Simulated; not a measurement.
**ThTe: how the settings move a single-point run**

Question: which choices in the input matter for ThTe?

Method: reference: DFT, PBE, all-electron PAW with datasets made for the crystal, scalar-relativistic.

## (1) The system as given

It takes space group Pm-3m (No. 221, cubic). The conventional cell has a = 3.890 Å, b = 3.890 Å, c = 3.890 Å, α = 90.00°, β = 90.00°, γ = 90.00°. Th (site symmetry m-3m) has 8 Te at 3.37 Å as nearest neighbours. Te (site symmetry m-3m) has 8 Th at 3.37 Å as nearest neighbours.

Coordinates:

```xyz
2
Lattice="3.8897 0.0000 0.0000 0.0000 3.8897 0.0000 0.0000 0.0000 3.8897" Properties=species:S:1:pos:R:3 pbc="T T T"
Th    0.0000    0.0000    0.0000
Te    1.9449    1.9449    1.9449
```

## (2) Baseline

The input, input.yaml:

```yaml
crystal:
  lattice:
    - [3.8897488575, 0.0, 0.0]
    - [0.0, 3.8897488575, 0.0]
    - [0.0, 0.0, 3.8897488575]
  atoms:
    - { symbol: Th, position: [0.0, 0.0, 0.0] }
    - { symbol: Te, position: [0.5, 0.5, 0.5] }
kpoints:
  mp_grid: { grid: [9, 9, 9] }
scf:
  occupations: { method: fermi_dirac, width: 0.05 }
hamiltonian:
  xc: pbe
  pseudopotentials: { kind: all_electron, datasets: crystal }
output:
  forces: true
  stress: true
  eigenvalues: true
  efg: { contact_densities: true }
```

The run is started by

```
$ dft run input.yaml --threads 1 --pin off --max-ram 2048MiB --backend cpu --events-out ev --progress --plain --runs-dir out
```

Excerpt of the output:

```text
[...]
Basis set: ecut = 280 eV, 619 PW (Γ), exchange–correlation on 48×48×48 points (8 copies of the dense FFT grid, shifted against one another)
[...]
k-points: 35 of 729
[...]
SCF iter   1: F=—  HF=-904190.232263 eV  |F-HF|=—  |Δ(HF+E_count)|=         —  Δρ=6.43e-2  dr2=3.03e0  ethr=1.09e-2  ⟨swp⟩=3.1  Hψ=4893  notcnv=0
preconditioner: auto → Kerker (q_TF=auto, 2.411 Å⁻¹)  [metal: Δε(μ)=0.062 eV  Ē_g=13.400 eV  σ=0.050 eV  W_gap=0.29  n_scr=18 (ndim 8)  ℏωp=19.4 eV  f_vac=0.000  D(μ)=1.26/eV (n_scr^D=6)]
SCF iter   2: F=—  HF=-904189.876272 eV  |F-HF|=—  |Δ(HF+E_count)|=   3.56e-1  Δρ=4.03e-2  dr2=1.26e0  ethr=1.08e-2  ⟨swp⟩=2.0  Hψ=1891  notcnv=0  defer=1
[...]
SCF iter   9: F=—  HF=-904189.337022 eV  |F-HF|=—  |Δ(HF+E_count)|=   1.47e-6  Δρ=1.02e-5  dr2=7.35e-8  ethr=9.75e-9  ⟨swp⟩=3.0  Hψ=1756  notcnv=0
SCF iter  10: F=-904189.337022 eV  HF=-904189.337022 eV  |F-HF|=9.31e-10  |Δ(HF+E_count)|=   5.42e-8  Δρ=1.08e-6  dr2=5.87e-10  ethr=2.63e-10  ⟨swp⟩=3.6  Hψ=1826  notcnv=0
[...]
SCF converged after 10 iterations
Free energy (F): -904189.337023 eV
[...]
E sigma→0 (E₀):  -904189.331025 eV
[...]
Fermi energy:    18.949525 eV
[...]
  P = ⅓ Tr σ = -2.1858 GPa (-21.858 kbar)
[...]
```

It took 10 s on 1 thread of Intel Xeon Platinum 8488C (Sapphire Rapids), shared host; peak memory 0.58 GiB.

## (3) Variant: mp_grid.grid [4, 4, 4], occupations.method methfessel_paxton, occupations.width 0.15

input.yaml, as its differences from that of step 2:

```diff
@@ -9,5 +9,5 @@
 kpoints:
-  mp_grid: { grid: [9, 9, 9] }
+  mp_grid: { grid: [4, 4, 4] }
 scf:
-  occupations: { method: fermi_dirac, width: 0.05 }
+  occupations: { method: methfessel_paxton, width: 0.15 }
 hamiltonian:
```

The run is started by

```
$ dft run input.yaml --threads 1 --pin off --max-ram 2048MiB --backend cpu --events-out ev --progress --plain --runs-dir out
```

The log of the run:

```text
hamiltonian.pseudopotentials.datasets: crystal makes datasets for this crystal and solves the spheres of its atoms anew in each pass: cutoff 280.0 eV, the density's 1120.0 eV; for an error of 0.50 meV an atom under PBE, 1.0 meV for the cell; an energy difference from a run of another recipe may be off by several times the error for the cell, under r2SCAN by more, where some 0.1 meV an atom stays at smaller errors; Te in spheres of 1.376 Å, 16 of its electrons in bands; Th in spheres of 1.376 Å, 12 of its electrons in bands
band count auto-derived: 27 (N_el = 28.0; filled up to band 14; 18 by the electrons, moments and atoms)
Te, Th: output.efg is read without spin–orbit coupling, which moves field gradients at and beside such atoms by some per cent and up to a factor of two; PAW files take it under magnetization.noncollinear and magnetization.spin_orbit
Engine: dft
Pseudopotentials: kind: all_electron
Pseudopotential: Th, paw, valence charge 12, recommended cutoff 280 eV (normal), Koelling and Harmon's equation, gaussian nucleus
Pseudopotential: Te, paw, valence charge 16, recommended cutoff 280 eV (normal), Koelling and Harmon's equation, gaussian nucleus
Functional definition: PBE
  parameter kappa = 0.804
  parameter beta = 0.06672455060314922
  exchange = pbe_x(kappa = kappa, mu = beta*pi^2/3)
  correlation = pbe_c(beta = beta)
Crystal: 2 atoms, lattice volume = 58.852 Å³
Basis set: ecut = 280 eV, 619 PW (Γ), exchange–correlation on 48×48×48 points (8 copies of the dense FFT grid, shifted against one another)
Bands: 27, of which v1, the nominal top of the filled ones, is band 14 counted from 1 (13 counted from 0)
Symmetry: 48 space group operations
Space group: Pm-3m (ITA 221), of the structure as read, at distance tolerance 3.9e-5 Å
k-points: 10 of 64
Non-local potential: Th, projectors of the file, l = 0: 2, l = 1: 2, l = 2: 1, l = 3: 2
Non-local potential: Te, projectors of the file, l = 0: 1, l = 1: 1, l = 2: 2
PAW form: soft (Blöchl's): semilocal exchange-correlation on the pseudo side does not see the compensation charge
PAW one-centre angular grid: Th, 590 points (default); XC on its mesh's 1799 points in the sphere
PAW one-centre angular grid: Te, 590 points (default); XC on its mesh's 1857 points in the sphere
Initial density: superposition of atomic densities (neutral atoms: chi_scale 0, normalization atom)
Initial wavefunctions: pseudopotential atomic-orbital guess
Functional: x = pbe(κ = 0.804, μ = 0.2195149727645171), c = pbe(β = 0.06672455060314922)
iter 1 solved again at ethr=1.07e-2 eV; its pass at ethr=1.00e-1 eV (dr2=2.98e0 eV) is discarded
SCF iter   1: F=—  HF=-904190.027884 eV  |F-HF|=—  |Δ(HF+E_count)|=         —  Δρ=6.26e-2  dr2=2.96e0  ethr=1.07e-2  ⟨swp⟩=3.2  Hψ=1402  notcnv=0
preconditioner: auto → Resta (q_TF=auto, 2.411 Å⁻¹)  ε∞=3.1  [insulator: Δε(μ)=0.489 eV  Ē_g=13.398 eV  σ=0.150 eV  W_gap=0.85  n_scr=18 (ndim 8)  ℏωp=19.4 eV  f_vac=0.000  D(μ)=2.12/eV (n_scr^D=18)  ε∞_Penn≈3.1]
SCF iter   2: F=—  HF=-904189.417363 eV  |F-HF|=—  |Δ(HF+E_count)|=   6.11e-1  S|Δr|=    0.00e0  Δρ=3.11e-2  dr2=6.38e-1  ethr=1.06e-2  ⟨swp⟩=3.0  Hψ=630  notcnv=0
iter 3 solved again at ethr=6.93e-5 eV; its pass at ethr=2.28e-3 eV (dr2=1.94e-2 eV) is discarded
SCF iter   3: F=—  HF=-904189.154058 eV  |F-HF|=—  |Δ(HF+E_count)|=   2.63e-1  S|Δr|=    0.00e0  Δρ=5.43e-3  dr2=1.98e-2  ethr=6.93e-5  ⟨swp⟩=2.0  Hψ=1275  notcnv=0
SCF iter   4: F=—  HF=-904189.155598 eV  |F-HF|=—  |Δ(HF+E_count)|=   1.54e-3  S|Δr|=    0.00e0  Δρ=1.43e-3  dr2=1.40e-3  ethr=6.93e-5  ⟨swp⟩=3.0  Hψ=455  notcnv=0
SCF iter   5: F=—  HF=-904189.156305 eV  |F-HF|=—  |Δ(HF+E_count)|=   7.07e-4  S|Δr|=    0.00e0  Δρ=6.26e-4  dr2=2.58e-4  ethr=5.00e-6  ⟨swp⟩=3.0  Hψ=512  notcnv=0
SCF iter   6: F=—  HF=-904189.156185 eV  |F-HF|=—  |Δ(HF+E_count)|=   1.20e-4  S|Δr|=    0.00e0  Δρ=1.92e-4  dr2=2.19e-5  ethr=9.21e-7  ⟨swp⟩=3.0  Hψ=623  notcnv=0
SCF iter   7: F=—  HF=-904189.156175 eV  |F-HF|=—  |Δ(HF+E_count)|=   1.06e-5  S|Δr|=    0.00e0  Δρ=1.08e-4  dr2=1.09e-5  ethr=7.82e-8  ⟨swp⟩=3.5  Hψ=523  notcnv=0
SCF iter   8: F=—  HF=-904189.156170 eV  |F-HF|=—  |Δ(HF+E_count)|=   4.91e-6  S|Δr|=    0.00e0  Δρ=3.33e-5  dr2=1.06e-6  ethr=3.89e-8  ⟨swp⟩=3.0  Hψ=429  notcnv=0
SCF iter   9: F=-904189.156170 eV  HF=-904189.156170 eV  |F-HF|=8.03e-9  |Δ(HF+E_count)|=   3.80e-7  S|Δr|=    0.00e0  Δρ=3.04e-6  dr2=8.96e-9  ethr=3.78e-9  ⟨swp⟩=3.3  Hψ=498  notcnv=0
SCF 1 converged in 9 iterations: F = -904189.156170 eV  dr2 = 8.96e-9
  Residual-converged pass: ⟨swp⟩=4.7  Hψ=640  notcnv=0  max |occ|·‖R‖ = 5.2e-6 eV (tolerance 5.3e-6 eV)  dr2=8.57e-9  dr2_onsite=1.89e-8  max |Δocc| = 2.2e-10
SCF converged after 9 iterations
Stability not checked: this state was not tested for a lower state beside it, because cold or Methfessel-Paxton smearing, or corrected tetrahedra, fill the levels in a way that the test cannot read (fill_not_monotonic; see scf.lower_state_search)
Free energy (F): -904189.156170 eV
Harris-Foulkes:  -904189.156170 eV  (|F-HF|=8.03e-9)
Internal energy: -904189.160081 eV  (E = F + TS)
E sigma→0 (E₀):  -904189.157148 eV
Entropy (-TS):   0.003911 eV (1.955 meV/atom)
Past the cutoff: the bands carry plane waves up to 1.75 times it, of which those up to 1.5 times it add -0.000580 eV an atom, each by itself; the spheres take 0.000158 eV an atom off the energy for waves past 1.75 times it
By the cutoff:   a pressure is off by up to 0.005 GPa (1.2 times the spheres' own share and the shells' term, over an atom's volume, and 0.004 GPa: a bound that held against runs at twice the plane waves)
Past the cutoffs: a stress includes 0.0004 GPa for waves and charges beyond them, in addition to the slope of what the spheres take
In the spheres:  the bands' charges fall short by 4.1e-6 e at most (sound up to 1e-3)
Fermi energy:    19.108158 eV
--- Per-component energies (eV) ---
  The terms above E_closure are by the made datasets' own strengths, without shells solved beside the bands.
--- Forces (eV/Å), atoms counted from 1 ---
  atom   1  Th    -0.00000000     0.00000000     0.00000000
  atom   2  Te     0.00000000     0.00000000     0.00000000
  max |Σ_I F_I| component: 1.10e-29 eV/Å
--- Stress (GPa, compression-positive) ---
       -1.251092       0.000000       0.000000
        0.000000      -1.251092       0.000000
        0.000000       0.000000      -1.251092
  P = ⅓ Tr σ = -1.2511 GPa (-12.511 kbar)
--- PAW observables at the nuclei: V_zz in 10²¹ V/m², potentials from the cell's mean, atoms counted from 1 ---
  atom   1  Th V_zz =    -0.000000   η = 0.0000   by run symmetry: forbidden
            electrostatic potential = -20419.615840 V   contact ρ = 31047224.491168 e/Å³
  atom   2  Te V_zz =    -0.000000   η = 0.0000   by run symmetry: forbidden
            electrostatic potential = -8655.087368 V   contact ρ = 1468545.142960 e/Å³
--- Band table (eV; the first three rows and the last of 10) ---
  k-point 0: bands = ["-21.2524", "-18.5337", "-18.5337", "-18.5337", "-18.5309", "-18.5309", "1.0714", "1.0714", "1.0714", "6.0311", "16.9456", "16.9456", "16.9456", "16.9908", "16.9908", "20.1495", "20.2483", "20.2483", "20.2483", "20.6757", "21.5349", "21.5349", "21.5349", "22.0899"]
  k-point 1: bands = ["-21.2385", "-18.5346", "-18.5346", "-18.5337", "-18.5308", "-18.5279", "0.6180", "1.1162", "1.1162", "6.7073", "14.2452", "16.5348", "16.5348", "17.3405", "18.7587", "19.8767", "20.2180", "20.2180", "20.5459", "21.0746", "21.0746", "21.4694", "22.3480", "22.6744"]
  k-point 2: bands = ["-21.2245", "-18.5355", "-18.5355", "-18.5336", "-18.5307", "-18.5249", "0.2316", "1.1618", "1.1618", "7.4769", "12.5970", "16.1346", "16.1346", "17.8993", "19.2658", "20.0558", "20.2709", "20.2709", "20.4428", "21.0347", "21.0347", "22.5908", "23.0485", "24.0476"]
  k-point 9: bands = ["-21.1716", "-18.5371", "-18.5371", "-18.5371", "-18.5216", "-18.5216", "0.6147", "0.6147", "0.6147", "7.8235", "13.3301", "13.3301", "13.3301", "20.3096", "20.3096", "20.3096", "20.8847", "20.8847", "20.8847", "20.9065", "23.2755", "23.2755", "23.2755", "24.8402"]
```

Run time: 4.6 s. Hardware: 1 thread of Intel Xeon Platinum 8488C (Sapphire Rapids), shared host; peak memory 0.5 GiB.

Changing the k-point mesh and smearing moves the energy by +86.9 meV/atom (σ→0 values), and the pressure goes from -2.2 to -1.3 GPa. More than one kind of setting changed, and this run alone doesn't tell their shares apart. Cost: 9 SCF cycles against 10, 4.6 s against 10 s. The variant is not converged in its settings.

## (4) Variant: preconditioner kerker, xc revpbe

input.yaml, as its differences from that of step 2:

```diff
@@ -12,4 +12,5 @@
   occupations: { method: fermi_dirac, width: 0.05 }
+  mixing: { preconditioner: kerker }
 hamiltonian:
-  xc: pbe
+  xc: revpbe
   pseudopotentials: { kind: all_electron, datasets: crystal }
```

The run is started by

```
$ dft run input.yaml --threads 1 --pin off --max-ram 2048MiB --backend cpu --events-out ev --progress --plain --runs-dir out
```

The log of the run:

```text
hamiltonian.pseudopotentials.datasets: crystal makes datasets for this crystal and solves the spheres of its atoms anew in each pass: cutoff 280.0 eV, the density's 1120.0 eV; for an error of 0.50 meV an atom under PBE, 1.0 meV for the cell; an energy difference from a run of another recipe may be off by several times the error for the cell, under r2SCAN by more, where some 0.1 meV an atom stays at smaller errors; Te in spheres of 1.376 Å, 16 of its electrons in bands; Th in spheres of 1.376 Å, 12 of its electrons in bands
band count auto-derived: 27 (N_el = 28.0; filled up to band 14; 18 by the electrons, moments and atoms)
Te, Th: output.efg is read without spin–orbit coupling, which moves field gradients at and beside such atoms by some per cent and up to a factor of two; PAW files take it under magnetization.noncollinear and magnetization.spin_orbit
Engine: dft
Pseudopotentials: kind: all_electron
Pseudopotential: Th, paw, valence charge 12, recommended cutoff 280 eV (normal), Koelling and Harmon's equation, gaussian nucleus
Pseudopotential: Te, paw, valence charge 16, recommended cutoff 280 eV (normal), Koelling and Harmon's equation, gaussian nucleus
Functional definition: revPBE
  parameter kappa = 1.245
  parameter beta = 0.06672455060314922
  exchange = pbe_x(kappa = kappa, mu = beta*pi^2/3)
  correlation = pbe_c(beta = beta)
Crystal: 2 atoms, lattice volume = 58.852 Å³
Basis set: ecut = 280 eV, 619 PW (Γ), exchange–correlation on 48×48×48 points (8 copies of the dense FFT grid, shifted against one another)
Bands: 27, of which v1, the nominal top of the filled ones, is band 14 counted from 1 (13 counted from 0)
Symmetry: 48 space group operations
Space group: Pm-3m (ITA 221), of the structure as read, at distance tolerance 3.9e-5 Å
k-points: 35 of 729
Non-local potential: Th, projectors of the file, l = 0: 2, l = 1: 2, l = 2: 1, l = 3: 2
Non-local potential: Te, projectors of the file, l = 0: 1, l = 1: 1, l = 2: 2
PAW form: soft (Blöchl's): semilocal exchange-correlation on the pseudo side does not see the compensation charge
PAW one-centre angular grid: Th, 590 points (default); XC on its mesh's 1799 points in the sphere
PAW one-centre angular grid: Te, 590 points (default); XC on its mesh's 1857 points in the sphere
Initial density: superposition of atomic densities (neutral atoms: chi_scale 0, normalization atom)
Initial wavefunctions: pseudopotential atomic-orbital guess
Functional: x = revpbe(κ = 1.245, μ = 0.2195149727645171), c = pbe(β = 0.06672455060314922)
iter 1 solved again at ethr=1.08e-2 eV; its pass at ethr=1.00e-1 eV (dr2=3.03e0 eV) is discarded
SCF iter   1: F=—  HF=-904209.417701 eV  |F-HF|=—  |Δ(HF+E_count)|=         —  Δρ=6.44e-2  dr2=3.01e0  ethr=1.08e-2  ⟨swp⟩=3.1  Hψ=4899  notcnv=0
SCF iter   2: F=—  HF=-904209.076561 eV  |F-HF|=—  |Δ(HF+E_count)|=   3.41e-1  Δρ=4.05e-2  dr2=1.26e0  ethr=1.08e-2  ⟨swp⟩=2.0  Hψ=1891  notcnv=0
iter 3 solved again at ethr=7.08e-5 eV; its pass at ethr=4.49e-3 eV (dr2=1.98e-2 eV) is discarded
SCF iter   3: F=—  HF=-904208.518178 eV  |F-HF|=—  |Δ(HF+E_count)|=   5.58e-1  Δρ=7.19e-3  dr2=2.00e-2  ethr=7.08e-5  ⟨swp⟩=2.5  Hψ=4841  notcnv=0  defer=9
SCF iter   4: F=—  HF=-904208.541713 eV  |F-HF|=—  |Δ(HF+E_count)|=   2.35e-2  Δρ=2.16e-3  dr2=3.73e-3  ethr=7.08e-5  ⟨swp⟩=3.1  Hψ=1915  notcnv=0  defer=1
SCF iter   5: F=—  HF=-904208.542167 eV  |F-HF|=—  |Δ(HF+E_count)|=   4.54e-4  Δρ=7.52e-4  dr2=4.70e-4  ethr=1.33e-5  ⟨swp⟩=3.0  Hψ=1687  notcnv=0
SCF iter   6: F=—  HF=-904208.541986 eV  |F-HF|=—  |Δ(HF+E_count)|=   1.81e-4  Δρ=3.20e-4  dr2=7.60e-5  ethr=1.68e-6  ⟨swp⟩=3.0  Hψ=2294  notcnv=0
SCF iter   7: F=—  HF=-904208.541964 eV  |F-HF|=—  |Δ(HF+E_count)|=   2.19e-5  Δρ=1.48e-4  dr2=1.76e-5  ethr=2.71e-7  ⟨swp⟩=3.0  Hψ=1781  notcnv=0
SCF iter   8: F=—  HF=-904208.541952 eV  |F-HF|=—  |Δ(HF+E_count)|=   1.22e-5  Δρ=6.25e-5  dr2=3.24e-6  ethr=6.30e-8  ⟨swp⟩=3.0  Hψ=1509  notcnv=0
SCF iter   9: F=—  HF=-904208.541950 eV  |F-HF|=—  |Δ(HF+E_count)|=   1.61e-6  Δρ=1.10e-5  dr2=8.39e-8  ethr=1.16e-8  ⟨swp⟩=3.0  Hψ=1763  notcnv=0
SCF iter  10: F=-904208.541950 eV  HF=-904208.541950 eV  |F-HF|=9.31e-10  |Δ(HF+E_count)|=   5.40e-8  Δρ=1.21e-6  dr2=6.50e-10  ethr=3.00e-10  ⟨swp⟩=3.7  Hψ=1825  notcnv=0
SCF 1 converged in 10 iterations: F = -904208.541951 eV  dr2 = 6.50e-10
  Residual-converged pass: ⟨swp⟩=4.0  Hψ=2118  notcnv=0  max |occ|·‖R‖ = 4.9e-6 eV (tolerance 5.3e-6 eV)  dr2=5.95e-10  dr2_onsite=1.74e-9  max |Δocc| = 3.7e-9
SCF converged after 10 iterations
Free energy (F): -904208.541951 eV
Harris-Foulkes:  -904208.541951 eV  (|F-HF|=9.31e-10)
Internal energy: -904208.529845 eV  (E = F + TS)
E sigma→0 (E₀):  -904208.535898 eV
Entropy (-TS):   -0.012107 eV (-6.053 meV/atom)
Past the cutoff: the bands carry plane waves up to 1.75 times it, of which those up to 1.5 times it add -0.000763 eV an atom, each by itself; the spheres take 0.000151 eV an atom off the energy for waves past 1.75 times it
By the cutoff:   a pressure is off by up to 0.005 GPa (1.2 times the spheres' own share and the shells' term, over an atom's volume, and 0.004 GPa: a bound that held against runs at twice the plane waves)
Past the cutoffs: a stress includes 0.0006 GPa for waves and charges beyond them, in addition to the slope of what the spheres take
In the spheres:  the bands' charges fall short by 4.0e-6 e at most (sound up to 1e-3)
Fermi energy:    19.005555 eV
--- Per-component energies (eV) ---
  The terms above E_closure are by the made datasets' own strengths, without shells solved beside the bands.
--- Forces (eV/Å), atoms counted from 1 ---
  atom   1  Th    -0.00000000     0.00000000     0.00000000
  atom   2  Te     0.00000000    -0.00000000     0.00000000
  max |Σ_I F_I| component: 3.26e-29 eV/Å
--- Stress (GPa, compression-positive) ---
       -1.083803       0.000000       0.000000
       -0.000000      -1.083803      -0.000000
        0.000000      -0.000000      -1.083803
  P = ⅓ Tr σ = -1.0838 GPa (-10.838 kbar)
--- PAW observables at the nuclei: V_zz in 10²¹ V/m², potentials from the cell's mean, atoms counted from 1 ---
  atom   1  Th V_zz =    -0.000000   η = 0.0000   by run symmetry: forbidden
            electrostatic potential = -20419.900759 V   contact ρ = 31066753.876825 e/Å³
  atom   2  Te V_zz =    +0.000000   η = 0.0000   by run symmetry: forbidden
            electrostatic potential = -8655.235175 V   contact ρ = 1469220.476946 e/Å³
--- Band table (eV; the first three rows and the last of 35) ---
  k-point 0: bands = ["-21.2283", "-18.5286", "-18.5286", "-18.5286", "-18.5249", "-18.5249", "1.0993", "1.0993", "1.0993", "6.0904", "16.9884", "16.9884", "16.9884", "17.0504", "17.0504", "20.2395", "20.2649", "20.2649", "20.2649", "20.6809", "21.5443", "21.5443", "21.5443", "22.1540"]
  k-point 1: bands = ["-21.2250", "-18.5288", "-18.5288", "-18.5286", "-18.5249", "-18.5242", "0.9863", "1.1096", "1.1096", "6.2464", "15.9505", "16.8939", "16.8939", "17.1231", "17.6936", "20.1913", "20.2504", "20.2504", "20.6479", "20.8239", "21.3144", "21.3144", "21.6936", "22.2166"]
  k-point 2: bands = ["-21.2168", "-18.5293", "-18.5293", "-18.5286", "-18.5249", "-18.5224", "0.7219", "1.1360", "1.1360", "6.6446", "14.6167", "16.6533", "16.6533", "17.3309", "18.5581", "19.9745", "20.2366", "20.2366", "20.5732", "21.1136", "21.1136", "21.3979", "22.3689", "22.4887"]
  k-point 34: bands = ["-21.1503", "-18.5319", "-18.5319", "-18.5316", "-18.5160", "-18.5160", "0.6480", "0.6561", "0.6561", "7.8057", "13.4713", "13.4713", "13.6655", "20.2433", "20.2868", "20.2868", "20.8745", "20.8897", "20.8897", "20.9099", "22.3681", "22.7921", "22.7921", "25.0840"]
```

Wall time 9.9 s (1 thread of Intel Xeon Platinum 8488C (Sapphire Rapids), shared host); peak memory 0.59 GiB.

A change of functional puts the total energy on another scale; the pressure goes from -2.2 to -1.1 GPa. At this fixed cell a higher pressure means that this functional prefers a larger volume than the reference.

## (5) Comparison

| run | ending | energy change | pressure (GPa) | gap (eV) | force (eV/Å) | cycles | time |
| --- | --- | --- | --- | --- | --- | --- | --- |
| reference | converged | 0 | -2.2 | 0.00 | 0.00 | 10 | 10 s |
| 1: mp_grid.grid [4, 4, 4], occupations.method methfessel_paxton, occupations.width 0.15 | converged | +86.9 meV/atom (σ→0) | -1.3 | 0.00 | 0.00 | 9 | 4.6 s |
| 2: preconditioner kerker, xc revpbe | converged | not comparable | -1.1 | 0.00 | 0.00 | 10 | 9.9 s |

Residual by cycle in the longest SCF loop of each run; runs are numbered as in the table. The quantity is the density residual dr2, in eV.

```csv
cycle,reference,run 1,run 2
1,3.03,2.96,3.01
2,1.26,0.638,1.26
3,0.0192,0.0198,0.02
4,0.00363,0.0014,0.00373
5,4.8e-4,2.6e-4,4.7e-4
6,7.1e-5,2.2e-5,7.6e-5
7,1.4e-5,1.1e-5,1.8e-5
8,2.7e-6,1.1e-6,3.2e-6
9,7.4e-8,9.0e-9,8.4e-8
10,5.9e-10,-,6.5e-10
```

«mp_grid.grid [4, 4, 4], occupations.method methfessel_paxton, occupations.width 0.15» moves the energy by +86.9 meV/atom. Of the variants the dearest is «preconditioner kerker, xc revpbe» (9.9 s), the cheapest «mp_grid.grid [4, 4, 4], occupations.method methfessel_paxton, occupations.width 0.15» (4.6 s), on a shared host.
